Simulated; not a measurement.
This script for a comparison of norm-conserving and PAW potentials of Sn₃Te, space group Pm-3m with the program, Python API holds a mistake.

The script reads `POSCAR_sn3te`:
```text
Sn3Te
1.0
   4.86562200    0.00000000    0.00000000
   0.00000000    4.86562200    0.00000000
   0.00000000    0.00000000    4.86562200
Sn Te
3 1
Direct
   0.50000000    0.50000000    0.00000000
   0.50000000    0.00000000    0.50000000
   0.00000000    0.50000000    0.50000000
   0.00000000    0.00000000    0.00000000
```

The script, `nc_paw.py`:
```python
# -*- coding: utf-8 -*-
"""Norm-conserving against PAW potentials for Sn3Te."""

import dft as az
from ase.io import read
import numpy as np


def count_gap(report):
    # lowest empty less highest filled band, counting bands; zero where they overlap
    return max(report.get("gap_by_band_count_ev") or 0.0, 0.0)

atoms = read("POSCAR_sn3te", format="vasp")
system = az.Crystal.from_ase(atoms)

calculation = (
    system.calculation()
    .occupations("cold", width=0.1)
    .kpoints(5, 5, 5)
    .functional("PBE")
    .mixing("anderson", beta=0.005, ndim=1)
    .scf(max_iterations=75)
    .stress()
    .forces()
    .band_table()
)
variants = {
    "PAW": calculation.pseudopotentials("paw"),
    "norm-conserving": calculation.pseudopotentials("nc"),
}
# totals differ by the cores that each treatment holds, so compare what does not depend on them
rows = []
for label, variant in variants.items():
    r = variant.run(threads=1).report
    levels = np.array(r["eigenvalues_ev"][0]) - r["fermi_energy_ev"]
    print(label, "levels at the first k-point near E_F:", np.round(levels[np.abs(levels) < 5], 3))
    rows.append((label, r["n_electrons"], np.trace(r["stress_gpa"]) / 3, count_gap(r)))
lines = [",".join(["treatment", "electrons in bands", "P GPa", "gap by band count eV"])] + [",".join(f"{v:.4f}" if isinstance(v, float) else str(v) for v in row) for row in rows]
print("\n".join(lines))
with open("nc_paw.csv", "w") as handle:
    handle.write("\n".join(lines) + "\n")
```

```console
$ python nc_paw.py
DeckWarning: basis.ecutwfc = 420 eV, auto-derived from the records' recommended cutoffs: set by Sn (normal level)
Traceback (most recent call last):
  File "nc_paw.py", line 34, in <module>
    r = variant.run(threads=1).report
        ~~~~~~~~~~~^^^^^^^^^^^
  ...
dft.NonConvergedError: did not converge after 75 iterations: dr2 = 1.45e-2 (threshold 1.00e-7), under the density mixer `anderson`; raise `scf.max_iter`, which need not help a stalled SCF, or adjust the mixing (`scf.mixing`) or, under a smearing, its width (`scf.occupations.width`, in either direction: another width is another result); this SCF holds its density and magnetisation to the symmetry operations that it keeps, and cannot end on a state that breaks one of them: if the state sought breaks one, re-run with `crystal.symmetry.detect: false`, without `crystal.symmetry.time_reversal: true`, on a non-collinear deck whose state breaks time reversal, with `crystal.symmetry.time_reversal: false` beside it (there exact exchange or a DFT+U term alone can polarise the run; a magnetic state wants starting moments), where the deck allows it (that run may end on another state, and need not converge either); this run sums exchange and correlation on more points than the dense box has (`basis.xc_grid`), where a deck that converges on the dense box may not converge: try another level (where the key is left out runs that use forces, runs that use the stress, dielectric runs by a finite [...]
```
(Warnings from the package without file and line, shortened; library frames cut from the traceback.)

What is wrong, and how is it mended?

The fault: the mixing step is far too small. Mended:

```diff
--- before
+++ after
@@ -20,3 +20,2 @@
     .functional("PBE")
-    .mixing("anderson", beta=0.005, ndim=1)
     .scf(max_iterations=75)
```

With that change:

```console
$ python nc_paw.py
DeckWarning: basis.ecutwfc = 420 eV, auto-derived from the records' recommended cutoffs: set by Sn (normal level)
PAW levels at the first k-point near E_F: [-4.16  -4.16  -4.16   0.447  0.447  0.447  1.921  1.921  1.921  4.564
  4.822]
DeckWarning: basis.ecutwfc = 1120 eV, auto-derived from the records' recommended cutoffs: set by Te (normal level)
norm-conserving levels at the first k-point near E_F: [-4.16  -4.16  -4.16   0.447  0.447  0.447  1.921  1.921  1.921  4.562
  4.821]
treatment,electrons in bands,P GPa,gap by band count eV
PAW,58.0000,0.7913,0.0000
norm-conserving,58.0000,0.8021,0.0000
```
(Warnings from the package without file and line.)

Reading the output:
- The computed bands are complete only to about 2.8 eV above the Fermi level.
- For a metal this k-point mesh is coarse: on a finer one energies can move by several to tens of meV an atom and pressures by half a GPa or more, differences at one mesh by less.
- A gap by band count of zero or less means overlapping bands, a metal.
- The structure comes from a database of computed cells and needn't be a stable or known phase.
- Levels are Kohn-Sham eigenvalues on this mesh, without spin-orbit coupling.
- Stress is positive in compression.
- Wall time of the script: 18 s on 1 thread of Arm Neoverse V2, on a shared host, peak memory 0.65 GiB.
